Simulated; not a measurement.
# C₂H₇Si₂ radical: single points with varied inputs

How do the results and run time of C₂H₇Si₂ radical respond when the settings are drawn wide?

Program: an electronic-structure code, Gaussian basis. Level of theory: the settings change from run to run. These are calculated values, not measurements.

**1. The geometry**

The structure was relaxed beforehand with PBE0-D4 in a triple-zeta def2 set.

SMILES `[SiH2]/C=C/[SiH3]`, 11 atoms, charge 0, spin multiplicity 2.

Atoms are counted from 1 here; the program's logs count them from 0.

Bond lengths: Si1–C2 1.836 Å, Si1–H5 1.487 Å, Si1–H6 1.486 Å, C2–C3 1.347 Å, C2–H7 1.091 Å, C3–Si4 1.860 Å, C3–H8 1.091 Å, Si4–H9 1.487 Å, Si4–H10 1.489 Å, Si4–H11 1.488 Å. Angles: C2–Si1–H5 112.5°, C2–Si1–H6 113.9°, H5–Si1–H6 112.8°, Si1–C2–C3 124.3°, Si1–C2–H7 117.3°, C3–C2–H7 118.3°, C2–C3–Si4 123.6°, C2–C3–H8 118.2°, Si4–C3–H8 118.2°, C3–Si4–H9 108.8°, C3–Si4–H10 110.8°, C3–Si4–H11 110.7°, H9–Si4–H10 109.5°, H9–Si4–H11 109.5°, H10–Si4–H11 107.5°.

**2. CAM-B3LYP/def2-SVPD**

Options: charge +1, multiplicity 1, density fitting with def2-universal-jkfit, high accuracy.

in.yaml

```yaml
crystal:
  periodic: [false, false, false]
  atoms:
    - {symbol: Si, position_ang: [-0.499682, 2.264456, -1.003416]}
    - {symbol: C, position_ang: [-0.539953, 0.668972, -0.095644]}
    - {symbol: C, position_ang: [0.401668, -0.288283, -0.201105]}
    - {symbol: Si, position_ang: [0.302555, -1.929150, 0.669943]}
    - {symbol: H, position_ang: [0.860825, 2.602782, -1.497714]}
    - {symbol: H, position_ang: [-1.141977, 3.387813, -0.273200]}
    - {symbol: H, position_ang: [-1.418487, 0.465059, 0.518038]}
    - {symbol: H, position_ang: [1.274291, -0.087586, -0.824688]}
    - {symbol: H, position_ang: [-0.954584, -1.974974, 1.462091]}
    - {symbol: H, position_ang: [0.312465, -3.049840, -0.310120]}
    - {symbol: H, position_ang: [1.468179, -2.116149, 1.576417]}
basis:
  gaussian: {orbitals: def2-SVPD, fitting: {mean_field: def2-universal-jkfit}}
total_charge: 1
hamiltonian: {xc: {name: CAM-B3LYP}}
accuracy: high
```

On the command line:

```console
dft run in.yaml --threads 4 --pin off --events-out ev --progress --plain --max-ram 10444MiB
```

Log:

```text
Functional definition: CAM-B3LYP
  name "CAM-B3LYP"
  cite "Yanai, Tew & Handy, Chem. Phys. Lett. 393, 51 (2004) doi:10.1016/j.cplett.2004.06.011"
  cite "Iikura, Tsuneda, Yanai & Hirao, J. Chem. Phys. 115, 3540 (2001) doi:10.1063/1.1383587"
  cite "Becke, Phys. Rev. A 38, 3098 (1988) doi:10.1103/PhysRevA.38.3098"
  cite "Lee, Yang & Parr, Phys. Rev. B 37, 785 (1988) doi:10.1103/PhysRevB.37.785"
  cite "Vosko, Wilk & Nusair, Can. J. Phys. 58, 1200 (1980) doi:10.1139/p80-159"
  parameter alpha = 0.19
  parameter beta = 0.46
  parameter omega = 0.33/bohr
  parameter ac = 0.81
  # Exact exchange under (alpha + beta erf(omega r))/r, Becke's under what is left of 1/r.
  exchange = (1 - alpha - beta)*b88_x + beta*b88_x_sr(omega) + alpha*exact_x + beta*exact_x_lr(omega)
  correlation = (1 - ac)*vwn5_c + ac*lyp_c
532 factors; integrals over basis functions are off by at most 3.6e-1 eV
532 factors; integrals over basis functions are off by at most 8.3e-5 eV
mean field evaluation 1: about -17917.7382 eV, gradient 5.4e1 eV
mean field evaluation 2: about -17902.3447 eV, gradient 8.3e1 eV
mean field evaluation 4: about -17925.7768 eV, gradient 3.1e0 eV
mean field evaluation 8: about -17925.8045 eV, gradient 3.2e-1 eV
mean field evaluation 16: about -17925.8052 eV, gradient 5.1e-5 eV
mean field -17925.80517992 eV, -658.7611898150 hartree, gradient 3.7e-8 eV, S^2 0.000000; 0 other end points of the search recorded, 0 dependent functions left out
reference -17925.80520522 eV, -658.7611907445 hartree; 23, 23 occupied and 121, 121 virtual orbitals, 532 factors
Total energy: -17925.80520522 eV, -658.7611907445 hartree
```

Wall time 2.4 s (4 threads of Arm Neoverse V2, shared host).

**3. BLYP/aug-cc-pVTZ**

Options: D3(BJ) with three-body dispersion, relativity set to scalar.

Edit in.yaml of step 2 so:

```diff
@@ -15,5 +15,4 @@
 basis:
-  gaussian: {orbitals: def2-SVPD, fitting: {mean_field: def2-universal-jkfit}}
-total_charge: 1
-hamiltonian: {xc: {name: CAM-B3LYP}}
-accuracy: high
+  gaussian: {orbitals: aug-cc-pVTZ}
+magnetization: {spin_polarized: true, initial_magnetization: 1}
+hamiltonian: {xc: {name: BLYP}, dispersion: d3bjatm, pseudopotentials: {relativity: scalar}}
```

Launched as before.

Log:

```text
Functional definition: BLYP
  name "BLYP"
  cite "Becke, Phys. Rev. A 38, 3098 (1988) doi:10.1103/PhysRevA.38.3098"
  cite "Lee, Yang & Parr, Phys. Rev. B 37, 785 (1988) doi:10.1103/PhysRevB.37.785"
  parameter beta = 0.0042
  parameter a = 0.04918
  parameter b = 0.132
  parameter c = 0.2533
  parameter d = 0.349
  exchange = b88_x(beta = beta)
  correlation = lyp_c(a = a, b = b, c = c, d = d)
1510 factors; their error is unknown
mean field evaluation 1: about -17947.6132 eV, gradient 6.5e1 eV
mean field evaluation 2: about -17669.8004 eV, gradient 1.6e2 eV
mean field evaluation 4: about -17965.5424 eV, gradient 2.9e1 eV
mean field evaluation 8: about -17971.4733 eV, gradient 2.1e-1 eV
mean field evaluation 16: about -17971.4403 eV, gradient 3.3e-3 eV
mean field -17971.44033481 eV, -660.4382508245 hartree, gradient 7.2e-5 eV, S^2 0.755184; 0 other end points of the search recorded, 0 dependent functions left out
reference -17971.44086258 eV, -660.4382702198 hartree; 24, 23 occupied and 329, 330 virtual orbitals, 1510 factors
Total energy: -17971.99897954 eV, -660.4587806397 hartree
Relativity: scalar
```

It took 7.5 s on 4 threads of Arm Neoverse V2, shared host; peak memory 0.71 GiB.

⟨S²⟩ 0.755.

**4. PBE0-DH/def2-TZVPP**

Edit in.yaml of step 3 so:

```diff
@@ -15,4 +15,5 @@
 basis:
-  gaussian: {orbitals: aug-cc-pVTZ}
+  gaussian: {orbitals: def2-TZVPP}
 magnetization: {spin_polarized: true, initial_magnetization: 1}
-hamiltonian: {xc: {name: BLYP}, dispersion: d3bjatm, pseudopotentials: {relativity: scalar}}
+hamiltonian: {xc: {name: PBE0-DH}}
+output: {forces: true}
```

The command is unchanged.

Log, shortened:

```text
Functional definition: PBE0-DH
  name "PBE0-DH"
  cite "Brémond & Adamo, J. Chem. Phys. 135, 024106 (2011) doi:10.1063/1.3604569"
  cite "Perdew, Burke & Ernzerhof, Phys. Rev. Lett. 77, 3865 (1996) doi:10.1103/PhysRevLett.77.3865"
[...]
1400 factors; integrals over basis functions are off by at most 8.1e-4 eV
[...]
mean field -17929.65220140 eV, -658.9025652465 hartree, gradient 4.5e-6 eV, S^2 0.781195; 0 other end points of the search recorded, 0 dependent functions left out
12 core orbitals not correlated: weight in the atoms' cores, before any rotation towards them, 1.000 or more for the frozen orbitals, at most 0.000 for the correlated occupied ones
reference -17929.65222644 eV, -658.9025661668 hartree; 12, 11 occupied and 220, 221 virtual orbitals, 1400 factors
second order -18.82738225 eV of doubles, -0.00000000 eV of singles
[...]
Atom 1 at    -0.539953     0.668972    -0.095644 Å, force     0.031288    -0.162463     0.070070 eV/Å
Atom 2 at     0.401668    -0.288283    -0.201105 Å, force    -0.029750     0.125502    -0.038657 eV/Å
Atom 3 at     0.302555    -1.929150     0.669943 Å, force    -0.010609    -0.058845     0.030430 eV/Å
Atom 4 at     0.860825     2.602782    -1.497714 Å, force    -0.094354    -0.025874     0.050768 eV/Å
Atom 5 at    -1.141977     3.387813    -0.273200 Å, force     0.060347    -0.084501    -0.037760 eV/Å
Atom 6 at    -1.418487     0.465059     0.518038 Å, force     0.127851     0.008394    -0.075800 eV/Å
Atom 7 at     1.274291    -0.087586    -0.824688 Å, force    -0.123155    -0.006140     0.081373 eV/Å
Atom 8 at    -0.954584    -1.974974     1.462091 Å, force     0.090664     0.006038    -0.058529 eV/Å
Atom 9 at     0.312465    -3.049840    -0.310120 Å, force    -0.002659     0.087280     0.071536 eV/Å
Atom 10 at     1.468179    -2.116149     1.576417 Å, force    -0.087551     0.019423    -0.067573 eV/Å
Dipole moment:     0.005217     0.024368    -0.007088 e Å
```

It took 19 s on 4 threads of Arm Neoverse V2, shared host; peak memory 1.2 GiB.

Largest force 0.180 eV/Å, dipole 0.12 D, ⟨S²⟩ 0.781.

**5. r2SCAN/ANO-RCC-VTZP**

Options: charge +1, multiplicity 1, unrestricted orbitals, D4 dispersion.

Edit in.yaml of step 4 so:

```diff
@@ -15,5 +15,5 @@
 basis:
-  gaussian: {orbitals: def2-TZVPP}
-magnetization: {spin_polarized: true, initial_magnetization: 1}
-hamiltonian: {xc: {name: PBE0-DH}}
-output: {forces: true}
+  gaussian: {orbitals: ANO-RCC-VTZP}
+total_charge: 1
+magnetization: {spin_polarized: true, initial_magnetization: 0}
+hamiltonian: {xc: {name: r2SCAN}, dispersion: d4}
```

Launched as before.

Log:

```text
Functional definition: r2SCAN
  name "r2SCAN"
  cite "Furness, Kaplan, Ning, Perdew & Sun, J. Phys. Chem. Lett. 11, 8208 (2020) doi:10.1021/acs.jpclett.0c02405"
  cite "Furness, Kaplan, Ning, Perdew & Sun, J. Phys. Chem. Lett. 11, 9248 (2020) doi:10.1021/acs.jpclett.0c03077"
  parent r2scan
  parameter k0 = 0.174
  parameter k1 = 0.065
  parameter a1 = 4.9479
  exchange = r2scan_x(k0 = k0, k1 = k1, a1 = a1)
  correlation = r2scan_c
1513 factors; their error is unknown
mean field evaluation 1: about -17951.6321 eV, gradient 5.2e1 eV
mean field evaluation 2: about -17884.3518 eV, gradient 1.1e2 eV
mean field evaluation 4: about -17964.7628 eV, gradient 1.3e1 eV
mean field evaluation 8: about -17966.0521 eV, gradient 5.8e-2 eV
mean field evaluation 16: about -17966.0005 eV, gradient 3.0e-5 eV
mean field -17966.00051323 eV, -660.2383410685 hartree, gradient 3.0e-5 eV, S^2 0.000000; 1 other end points of the search recorded, 0 dependent functions left out
reference -17966.00053077 eV, -660.2383417131 hartree; 23, 23 occupied and 203, 203 virtual orbitals, 1513 factors
Total energy: -17966.05215054 eV, -660.2402387048 hartree
Relativity: scalar
```

Run time: 12 s. Hardware: 4 threads of Arm Neoverse V2, shared host; peak memory 0.52 GiB.

⟨S²⟩ 0.000.

**6. PBEsol/def2-TZVPP**

Set apart from the defaults: restricted open-shell orbitals, atoms shaken by 0.08 Å, D4 dispersion.

in.yaml

```yaml
crystal:
  periodic: [false, false, false]
  atoms:
    - {symbol: Si, position_ang: [-0.579498, 2.302860, -1.033454]}
    - {symbol: C, position_ang: [-0.475904, 0.705299, -0.148816]}
    - {symbol: C, position_ang: [0.405776, -0.408243, -0.207203]}
    - {symbol: Si, position_ang: [0.253549, -1.744748, 0.734640]}
    - {symbol: H, position_ang: [0.718419, 2.491431, -1.563524]}
    - {symbol: H, position_ang: [-1.126061, 3.348894, -0.269739]}
    - {symbol: H, position_ang: [-1.437932, 0.360811, 0.535082]}
    - {symbol: H, position_ang: [1.105868, -0.114272, -0.800725]}
    - {symbol: H, position_ang: [-0.933843, -2.073555, 1.566102]}
    - {symbol: H, position_ang: [0.342341, -3.065554, -0.249701]}
    - {symbol: H, position_ang: [1.448541, -2.060161, 1.587594]}
basis:
  gaussian: {orbitals: def2-TZVPP}
magnetization: {spin_polarized: false, initial_magnetization: 1}
hamiltonian: {xc: {name: PBEsol}, dispersion: d4}
output: {forces: true}
```

Same command.

Log, shortened:

```text
Functional definition: PBEsol
  name "PBEsol"
  cite "Perdew et al., Phys. Rev. Lett. 100, 136406 (2008) doi:10.1103/PhysRevLett.100.136406"
  cite "Perdew, Burke & Ernzerhof, Phys. Rev. Lett. 77, 3865 (1996) doi:10.1103/PhysRevLett.77.3865"
  parent pbesol
[...]
1349 factors; their error is unknown
[...]
mean field -17889.99334142 eV, -657.4451290242 hartree, gradient 2.2e-5 eV, S^2 0.750000; 2 other end points of the search recorded, 0 dependent functions left out
[...]
reference -17889.99339158 eV, -657.4451308675 hartree; 24, 23 occupied and 220, 221 virtual orbitals, 1349 factors
Total energy: -17890.07918457 eV, -657.4482837016 hartree
Atom 0 at    -0.579498     2.302860    -1.033454 Å, force    -0.221776    -2.230770    -0.221778 eV/Å
Atom 1 at    -0.475904     0.705299    -0.148816 Å, force    -2.303161    -3.125698     2.132906 eV/Å
Atom 2 at     0.405776    -0.408243    -0.207203 Å, force    -5.313860     6.330245     0.236191 eV/Å
Atom 3 at     0.253549    -1.744748     0.734640 Å, force     0.340952    -7.226246     1.930840 eV/Å
Atom 4 at     0.718419     2.491431    -1.563524 Å, force     1.464650     0.615762    -0.798065 eV/Å
Atom 5 at    -1.126061     3.348894    -0.269739 Å, force    -0.723307     1.362666     0.955816 eV/Å
Atom 6 at    -1.437932     0.360811     0.535082 Å, force     1.800662     1.360990    -1.337761 eV/Å
Atom 7 at     1.105868    -0.114272    -0.800725 Å, force     5.358982     0.860891    -3.864541 eV/Å
Atom 8 at    -0.933843    -2.073555     1.566102 Å, force    -0.348753     0.571951     0.017414 eV/Å
Atom 9 at     0.342341    -3.065554    -0.249701 Å, force    -0.143142     1.217795     0.837166 eV/Å
Atom 10 at     1.448541    -2.060161     1.587594 Å, force     0.088753     0.262413     0.111814 eV/Å
Dipole moment:    -0.082520     0.395847    -0.069126 e Å
```

Wall time 4.7 s (4 threads of Arm Neoverse V2, shared host); peak memory 0.48 GiB.

Largest force 8.268 eV/Å, dipole 1.97 D.

(Part 1 of 2 ends here.)
